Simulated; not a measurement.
**BeBH (singlet): correlated methods under varied settings at angle Be2–B1–H3 = 91.8°**

Aim: run BeBH (singlet) at one geometry under a spread of methods and options, and see what each costs and gives.

Method: the settings change from run to run; program: unnamed code, Gaussian basis.

12 further runs of the same task are left out: 9 that didn't finish, 3 set aside as unsound or not needed.

### Step 1. What is computed

The geometry derives from a PBE0/def2-TZVP stationary point (not a proven minimum). One angle is set to the value named; bond lengths are kept.

3 atoms, charge 0, spin multiplicity 1.

Atoms are counted from 1 here; the program's logs count them from 0.

Bond lengths: B1–Be2 1.916 Å, B1–H3 1.211 Å. Angles: Be2–B1–H3 91.8°.

### Step 2. BCCD(T) on UHF/def2-mTZVP

The input, in.yaml:

```yaml
crystal:
  periodic: [false, false, false]
  atoms:
    - {symbol: B, position_ang: [0.000000, -0.367281, 0.743567]}
    - {symbol: Be, position_ang: [0.000000, 0.357966, -1.030315]}
    - {symbol: H, position_ang: [0.000000, 0.738751, 1.236862]}
basis:
  gaussian: {orbitals: def2-mTZVP}
magnetization: {spin_polarized: true, initial_magnetization: 0}
correlation: {method: bccd_t, electrons: outside_noble_gas}
accuracy: high
scf: {omitted_lower_state_checks: [cluster_reference]}
```

Command:

```console
$ dft run in.yaml --threads 1 --pin off --events-out ev --progress --plain --max-ram 2393MiB
```

What it wrote (excerpt; [...] marks lines left out):

```text
Functional definition: HF
  name "HF"
  cite "Fock, Z. Phys. 61, 126 (1930) doi:10.1007/BF01340294"
  parent pbe
[...]
691 factors; integrals over basis functions are off by at most 3.4e-9 eV
[...]
mean field -1081.38342694 eV, -39.7401079522 hartree, gradient 8.4e-8 eV, S^2 0.927760; 10 other end points of the search recorded, 0 dependent functions left out
2 core orbitals not correlated: weight in the atoms' cores, before any rotation towards them, 1.000 or more for the frozen orbitals, at most 0.000 for the correlated occupied ones
reference -1081.38342694 eV, -39.7401079522 hartree; 3, 3 occupied and 28, 28 virtual orbitals, 691 factors
second order -1.75046289 eV of doubles, -0.00000000 eV of singles
cycle   1  -2.13494865 eV  change   -3.8e-1 eV  update   6.4e-2
[...]
cycle  43  -2.49505603 eV  change  -1.7e-11 eV  update  2.5e-10
perturbative correction -0.18798300 eV, -0.0069082480 hartree
Total energy: -1084.06646597 eV, -39.8387078179 hartree
Checks for a lower state left out: cluster_reference
```

It took 1.7 s on 1 thread of Arm Neoverse V1, shared host.

From the report: ⟨S²⟩ of the determinant 0.928 (pure singlet: 0.00); correlation -2.6830 eV; largest double amplitude 0.23. The determinant is far from a pure spin state, so its energy mixes those of several spin states (harmless only where they are near-degenerate, as at dissociation).

### Step 3. CISD/6-31++G**

The input, in.yaml:

```yaml
crystal:
  periodic: [false, false, false]
  atoms:
    - {symbol: B, position_ang: [0.000000, -0.367281, 0.743567]}
    - {symbol: Be, position_ang: [0.000000, 0.357966, -1.030315]}
    - {symbol: H, position_ang: [0.000000, 0.738751, 1.236862]}
basis:
  gaussian: {orbitals: "6-31++G**"}
correlation: {active_space: {ras: {orbitals: [3, 0, 39], electrons: 6, max_holes: 2, max_particles: 2}, fixed_orbitals: true}}
scf: {lower_state_search: off}
```

Same command.

What it wrote:

```text
Functional definition: HF
  name "HF"
  cite "Fock, Z. Phys. 61, 126 (1930) doi:10.1007/BF01340294"
  parent pbe
  exchange = exact_x
  correlation = 0
these checks for a lower state are left out or cut short: stability, starts, cluster_reference, orbital_swaps, neighbouring_geometries, increment
382 factors; integrals over basis functions are off by at most 1.2e-3 eV
mean field evaluation 1: about -1079.4117 eV, gradient 9.2e0 eV
mean field evaluation 2: about -1079.4126 eV, gradient 9.2e0 eV
mean field evaluation 4: about -1079.9971 eV, gradient 1.4e0 eV
mean field evaluation 8: about -1080.0231 eV, gradient 1.9e-3 eV
mean field -1080.02311299 eV, -39.6901173363 hartree, gradient 5.6e-6 eV, S^2 0.000000; 0 other end points of the search recorded, 0 dependent functions left out
reference -1080.02311299 eV, -39.6901173363 hartree; 5, 5 occupied and 39, 39 virtual orbitals, 382 factors
state -1083.88041008 eV, -39.8318703900 hartree
Total energy: -1083.88041008 eV, -39.8318703900 hartree
Checks for a lower state left out: stability, starts, cluster_reference, orbital_swaps, neighbouring_geometries, increment
```

It took 0.57 s on 1 thread of Arm Neoverse V1, shared host.

From the report: 10,912 determinants.

### Step 4. NEVPT2(2,5)/def2-mTZVP

The input, in.yaml:

```yaml
crystal:
  periodic: [false, false, false]
  atoms:
    - {symbol: B, position_ang: [0.000000, -0.367281, 0.743567]}
    - {symbol: Be, position_ang: [0.000000, 0.357966, -1.030315]}
    - {symbol: H, position_ang: [0.000000, 0.738751, 1.236862]}
basis:
  gaussian: {orbitals: def2-mTZVP}
hamiltonian: {pseudopotentials: {relativity: scalar}}
correlation: {method: sc_nevpt2, electrons: all, active_space: {window: {electrons: 2, orbitals: 5}}}
scf: {lower_state_search: off}
```

Same command.

What it wrote (excerpt; [...] marks lines left out):

```text
Functional definition: HF
  name "HF"
  cite "Fock, Z. Phys. 61, 126 (1930) doi:10.1007/BF01340294"
  parent pbe
[...]
356 factors; integrals over basis functions are off by at most 1.0e-3 eV
[...]
mean field -1080.32825326 eV, -39.7013310346 hartree, gradient 2.0e-6 eV, S^2 0.000000; 0 other end points of the search recorded, 0 dependent functions left out
reference -1080.32825326 eV, -39.7013310346 hartree; 5, 5 occupied and 28, 28 virtual orbitals, 356 factors
state -1081.88076643 eV, -39.7583848412 hartree
state -1081.88076643 eV, -39.7583848412 hartree; corrected -1084.53016408 eV, -39.8557484092 hartree
Total energy: -1084.53016408 eV, -39.8557484092 hartree
Relativity: scalar
Checks for a lower state left out: stability, starts, cluster_reference, orbital_swaps, neighbouring_geometries, increment
```

Wall time 0.3 s (1 thread of Arm Neoverse V1, shared host).

From the report: 17 determinants; active occupations 1.59, 0.39, 0.01, 0.01, 0.00.

### Step 5. HF/def2-TZVP

The input, in.yaml:

```yaml
crystal:
  periodic: [false, false, false]
  atoms:
    - {symbol: B, position_ang: [0.000000, -0.367281, 0.743567]}
    - {symbol: Be, position_ang: [0.000000, 0.357966, -1.030315]}
    - {symbol: H, position_ang: [0.000000, 0.738751, 1.236862]}
basis:
  gaussian: {orbitals: def2-TZVP}
magnetization: {spin_polarized: false}
hamiltonian: {xc: hf}
scf: {lower_state_search: off}
output: {forces: true, orbitals: {seedname: orbitals}}
```

Launched as before.

What it wrote (excerpt; [...] marks lines left out):

```text
Functional definition: HF
  name "HF"
  cite "Fock, Z. Phys. 61, 126 (1930) doi:10.1007/BF01340294"
  parent pbe
[...]
429 factors; their error is unknown
[...]
mean field -1080.26171226 eV, -39.6988856978 hartree, gradient 1.3e-6 eV, S^2 0.000000; 0 other end points of the search recorded, 0 dependent functions left out
[...]
reference -1080.26171226 eV, -39.6988856978 hartree; 5, 5 occupied and 51, 51 virtual orbitals, 429 factors
Total energy: -1080.26171226 eV, -39.6988856978 hartree
Atom 0 at     0.000000    -0.367281     0.743567 Å, force     0.000000    -0.019460     0.501758 eV/Å
Atom 1 at     0.000000     0.357966    -1.030315 Å, force     0.000000     0.055870    -1.149973 eV/Å
Atom 2 at     0.000000     0.738751     1.236862 Å, force    -0.000000    -0.036409     0.648215 eV/Å
Dipole moment:     0.000000     0.170113    -0.282107 e Å
Checks for a lower state left out: stability, starts, cluster_reference, orbital_swaps, neighbouring_geometries, increment
```

Run time: 0.18 s. Hardware: 1 thread of Arm Neoverse V1, shared host.

### Step 6. CCSD on UHF/6-31G*

The input, in.yaml:

```yaml
crystal:
  periodic: [false, false, false]
  atoms:
    - {symbol: B, position_ang: [0.000000, -0.367281, 0.743567]}
    - {symbol: Be, position_ang: [0.000000, 0.357966, -1.030315]}
    - {symbol: H, position_ang: [0.000000, 0.738751, 1.236862]}
basis:
  gaussian: {orbitals: "6-31G*"}
magnetization: {spin_polarized: true, initial_magnetization: 0}
correlation: {method: ccsd, electrons: outside_noble_gas}
scf: {lower_state_search: off}
```

The command is unchanged.

What it wrote (excerpt; [...] marks lines left out):

```text
Functional definition: HF
  name "HF"
  cite "Fock, Z. Phys. 61, 126 (1930) doi:10.1007/BF01340294"
  parent pbe
[...]
312 factors; integrals over basis functions are off by at most 7.6e-4 eV
[...]
mean field -1079.83569748 eV, -39.6832299434 hartree, gradient 3.0e-6 eV, S^2 0.000000; 0 other end points of the search recorded, 0 dependent functions left out
2 core orbitals not correlated: weight in the atoms' cores, before any rotation towards them, 1.000 or more for the frozen orbitals, at most 0.000 for the correlated occupied ones
reference -1079.83569748 eV, -39.6832299434 hartree; 3, 3 occupied and 27, 27 virtual orbitals, 312 factors
second order -2.95669977 eV of doubles, -0.00000000 eV of singles
cycle   1  -3.51281725 eV  change   -5.6e-1 eV  update   1.1e-1
[...]
cycle  14  -4.03113326 eV  change    3.2e-6 eV  update   2.6e-6
Total energy: -1083.86683074 eV, -39.8313713584 hartree
Checks for a lower state left out: stability, starts, cluster_reference, orbital_swaps, neighbouring_geometries, increment
```

It took 0.33 s on 1 thread of Arm Neoverse V1, shared host.

From the report: ⟨S²⟩ of the determinant 0.000 (pure singlet: 0.00); correlation -4.0311 eV; T1 0.043; largest double amplitude 0.34.

### Step 7. CASSCF(2,8)/6-31G

The input, in.yaml:

```yaml
crystal:
  periodic: [false, false, false]
  atoms:
    - {symbol: B, position_ang: [0.000000, -0.367281, 0.743567]}
    - {symbol: Be, position_ang: [0.000000, 0.357966, -1.030315]}
    - {symbol: H, position_ang: [0.000000, 0.738751, 1.236862]}
basis:
  gaussian: {orbitals: 6-31G}
correlation: {active_space: {window: {electrons: 2, orbitals: 8}, states: [{multiplicity: 1, weights: [1, 1, 1]}, {multiplicity: 3, weights: [1]}]}}
output: {forces: true}
```

The command is unchanged.

What it wrote (excerpt; [...] marks lines left out):

```text
Functional definition: HF
  name "HF"
  cite "Fock, Z. Phys. 61, 126 (1930) doi:10.1007/BF01340294"
  parent pbe
[...]
458 factors; integrals over basis functions are off by at most 2.1e-7 eV
[...]
mean field -1079.49902111 eV, -39.6708573150 hartree, gradient 4.1e-6 eV, S^2 0.000000; 3 other end points of the search recorded, 0 dependent functions left out
reference -1079.49902111 eV, -39.6708573150 hartree; 5, 5 occupied and 15, 15 virtual orbitals, 458 factors
state -1081.13938564 eV, -39.7311395998 hartree
state -1079.20668649 eV, -39.6601142159 hartree
state -1078.11919335 eV, -39.6201495801 hartree
state -1080.66658595 eV, -39.7137645314 hartree
[...]
Total energy: -1079.78296286 eV, -39.6812919818 hartree
Atom 0 at     0.000000    -0.367281     0.743567 Å, force    -0.000000     1.679825    -1.649591 eV/Å
Atom 1 at     0.000000     0.357966    -1.030315 Å, force     0.000000    -1.127603     0.253885 eV/Å
Atom 2 at     0.000000     0.738751     1.236862 Å, force     0.000000    -0.552222     1.395707 eV/Å
Dipole moment:     0.000589     0.106473    -0.140519 e Å
```

Wall time 1.4 s (1 thread of Arm Neoverse V1, shared host).

From the report: 64 determinants; active occupations (of the averaged states) 0.92, 0.57, 0.40, 0.10, 0.01, 0.00, 0.00, 0.00.

### Step 8. BCCD/6-31G

The input, in.yaml:

```yaml
crystal:
  periodic: [false, false, false]
  atoms:
    - {symbol: B, position_ang: [0.000000, -0.367281, 0.743567]}
    - {symbol: Be, position_ang: [0.000000, 0.357966, -1.030315]}
    - {symbol: H, position_ang: [0.000000, 0.738751, 1.236862]}
basis:
  gaussian: {orbitals: 6-31G}
magnetization: {spin_polarized: false}
hamiltonian: {xc: {name: r2SCAN}}
correlation: {method: bccd, electrons: all, diis_vectors: 4}
```

Same command.

What it wrote (excerpt; [...] marks lines left out):

```text
Functional definition: r2SCAN
  name "r2SCAN"
  cite "Furness, Kaplan, Ning, Perdew & Sun, J. Phys. Chem. Lett. 11, 8208 (2020) doi:10.1021/acs.jpclett.0c02405"
  cite "Furness, Kaplan, Ning, Perdew & Sun, J. Phys. Chem. Lett. 11, 9248 (2020) doi:10.1021/acs.jpclett.0c03077"
  parent r2scan
[...]
283 factors; integrals over basis functions are off by at most 2.6e-4 eV
[...]
mean field -1086.73011547 eV, -39.9365951313 hartree, gradient 9.1e-6 eV, S^2 0.000000; 1 other end points of the search recorded, 0 dependent functions left out; unrestricted orbitals would lower it
unrestricted determinant -1080.91456006 eV, -39.7228774119 hartree, S^2 0.9323
reference -1079.26934350 eV, -39.6624168184 hartree; 5, 5 occupied and 15, 15 virtual orbitals, 283 factors
second order -2.67788165 eV of doubles, -0.15242819 eV of singles
cycle   1  -3.19097195 eV  change   -4.4e-1 eV  update   1.1e-1
[...]
cycle  16  -3.66127776 eV  change   -2.7e-6 eV  update   6.2e-6
WARN: these amplitudes may be one of several solutions (largest doubles amplitude 0.38, level shift 0.41 eV)
Total energy: -1082.93062125 eV, -39.7969662943 hartree
```

Wall time 1.2 s (1 thread of Arm Neoverse V1, shared host).

From the report: correlation -3.6613 eV; largest double amplitude 0.38. The report flags that the cluster equations may have other roots.

### Step 9. CCSDT on RHF/def2-mTZVP

Changes to in.yaml since step 8:

```diff
@@ -7,5 +7,6 @@
 basis:
-  gaussian: {orbitals: 6-31G}
+  gaussian: {orbitals: def2-mTZVP}
 magnetization: {spin_polarized: false}
-hamiltonian: {xc: {name: r2SCAN}}
-correlation: {method: bccd, electrons: all, diis_vectors: 4}
+correlation: {method: ccsdt, electrons: outside_noble_gas, diis_vectors: 12}
+accuracy: high
+output: {forces: true}
```

The command is unchanged.

What it wrote (excerpt; [...] marks lines left out):

```text
Functional definition: HF
  name "HF"
  cite "Fock, Z. Phys. 61, 126 (1930) doi:10.1007/BF01340294"
  parent pbe
[...]
691 factors; integrals over basis functions are off by at most 3.4e-9 eV
[...]
mean field -1080.08603409 eV, -39.6924296444 hartree, gradient 2.6e-8 eV, S^2 0.000000; 2 other end points of the search recorded, 0 dependent functions left out; unrestricted orbitals would lower it
determinant -1080.08603409 eV, -39.6924296444 hartree, with singles and doubles -1083.91996642 eV, -39.8333240586 hartree
determinant -1077.06724225 eV, -39.5814910904 hartree, with singles and doubles -1080.70766858 eV, -39.7152742902 hartree
unrestricted determinant -1081.38342694 eV, -39.7401079521 hartree, S^2 0.9278
2 core orbitals not correlated: weight in the atoms' cores, before any rotation towards them, 1.000 or more for the frozen orbitals, at most 0.000 for the correlated occupied ones
reference -1080.08603409 eV, -39.6924296444 hartree; 3, 3 occupied and 28, 28 virtual orbitals, 691 factors
second order -2.77763750 eV of doubles, -0.00000000 eV of singles
cycle   1  -3.31847907 eV  change   -5.4e-1 eV  update   1.2e-1
[...]
cycle  31  -4.04948826 eV  change  -3.1e-10 eV  update  6.4e-10
[...]
Total energy: -1084.13552236 eV, -39.8412455931 hartree
Atom 0 at     0.000000    -0.367281     0.743567 Å, force     0.000000     0.038854    -0.165901 eV/Å
Atom 1 at     0.000000     0.357966    -1.030315 Å, force    -0.000000    -0.179092    -0.534090 eV/Å
Atom 2 at     0.000000     0.738751     1.236862 Å, force    -0.000000     0.140237     0.699992 eV/Å
Dipole moment:    -0.000000     0.102311    -0.146462 e Å
```

It took 8 s on 1 thread of Arm Neoverse V1, shared host.

From the report: correlation -4.0495 eV; T1 0.042; largest double amplitude 0.33.

### Step 10. CCSDT(Q)/B on RHF/def2-TZVP

The input, in.yaml:

```yaml
crystal:
  periodic: [false, false, false]
  atoms:
    - {symbol: B, position_ang: [0.000000, -0.367281, 0.743567]}
    - {symbol: Be, position_ang: [0.000000, 0.357966, -1.030315]}
    - {symbol: H, position_ang: [0.000000, 0.738751, 1.236862]}
basis:
  gaussian: {orbitals: def2-TZVP}
magnetization: {spin_polarized: false}
correlation: {method: ccsdt_q_b, electrons: outside_noble_gas}
```

Same command.

What it wrote (excerpt; [...] marks lines left out):

```text
Functional definition: HF
  name "HF"
  cite "Fock, Z. Phys. 61, 126 (1930) doi:10.1007/BF01340294"
  parent pbe
[...]
771 factors; integrals over basis functions are off by at most 1.8e-7 eV
[...]
mean field -1080.26171532 eV, -39.6988858103 hartree, gradient 4.1e-6 eV, S^2 0.000000; 2 other end points of the search recorded, 0 dependent functions left out; unrestricted orbitals would lower it
determinant -1080.26171532 eV, -39.6988858103 hartree, with singles and doubles -1084.82503054 eV, -39.8665845517 hartree
determinant -1077.20900314 eV, -39.5867007069 hartree, with singles and doubles -1081.63314259 eV, -39.7492848329 hartree
unrestricted determinant -1081.54359944 eV, -39.7459941827 hartree, S^2 0.9312
2 core orbitals not correlated: weight in the atoms' cores, before any rotation towards them, 1.000 or more for the frozen orbitals, at most 0.000 for the correlated occupied ones
reference -1080.26171532 eV, -39.6988858103 hartree; 3, 3 occupied and 51, 51 virtual orbitals, 771 factors
second order -3.48122126 eV of doubles, -0.00000000 eV of singles
cycle   1  -4.02295767 eV  change   -5.4e-1 eV  update   1.2e-1
[...]
cycle  22  -4.78987563 eV  change   -1.3e-8 eV  update   2.2e-7
perturbative correction -0.02061832 eV, -0.0007577092 hartree
Total energy: -1085.07220927 eV, -39.8756682022 hartree
```

It took 9.5 s on 1 thread of Arm Neoverse V1, shared host.

From the report: correlation -4.8105 eV; T1 0.041; largest double amplitude 0.32.

### Step 11. The runs in one table

 † marks a result that the program doubts.

| level | correlated | functions | energy (eV) | time |
| --- | --- | --- | --- | --- |
| BCCD(T) on UHF/def2-mTZVP | outside noble gas | 33 | -1084.0665 | 1.7 s |
| CISD/6-31++G** | outside noble gas | 44 | -1083.8804 | 0.57 s |
| NEVPT2(2,5)/def2-mTZVP (relativity set) | all | 33 | -1084.5302 | 0.3 s |
| HF/def2-TZVP |  | 56 | -1080.2617 | 0.18 s |
| CCSD on UHF/6-31G* | outside noble gas | 32 | -1083.8668 | 0.33 s |
| CASSCF(2,8)/6-31G (mean of several states) |  | 20 | -1079.7830 | 1.4 s |
| BCCD/6-31G (on r2SCAN orbitals) † | all | 20 | -1082.9306 | 1.2 s |
| CCSDT on RHF/def2-mTZVP | outside noble gas | 33 | -1084.1355 | 8 s |
| CCSDT(Q)/B on RHF/def2-TZVP | outside noble gas | 56 | -1085.0722 | 9.5 s |

### Step 12. Summary of results

```
quantity                               value
    runs                                   9
quickest                HF/def2-TZVP, 0.18 s
 slowest  CCSDT(Q)/B on RHF/def2-TZVP, 9.5 s
```

What this shows: Total energies in different bases, with other cores or another treatment of relativity can't be set against each other. CCSDT(Q)/B on RHF/def2-TZVP took 53 times as long as HF/def2-TZVP; the jobs differ in more than the method.
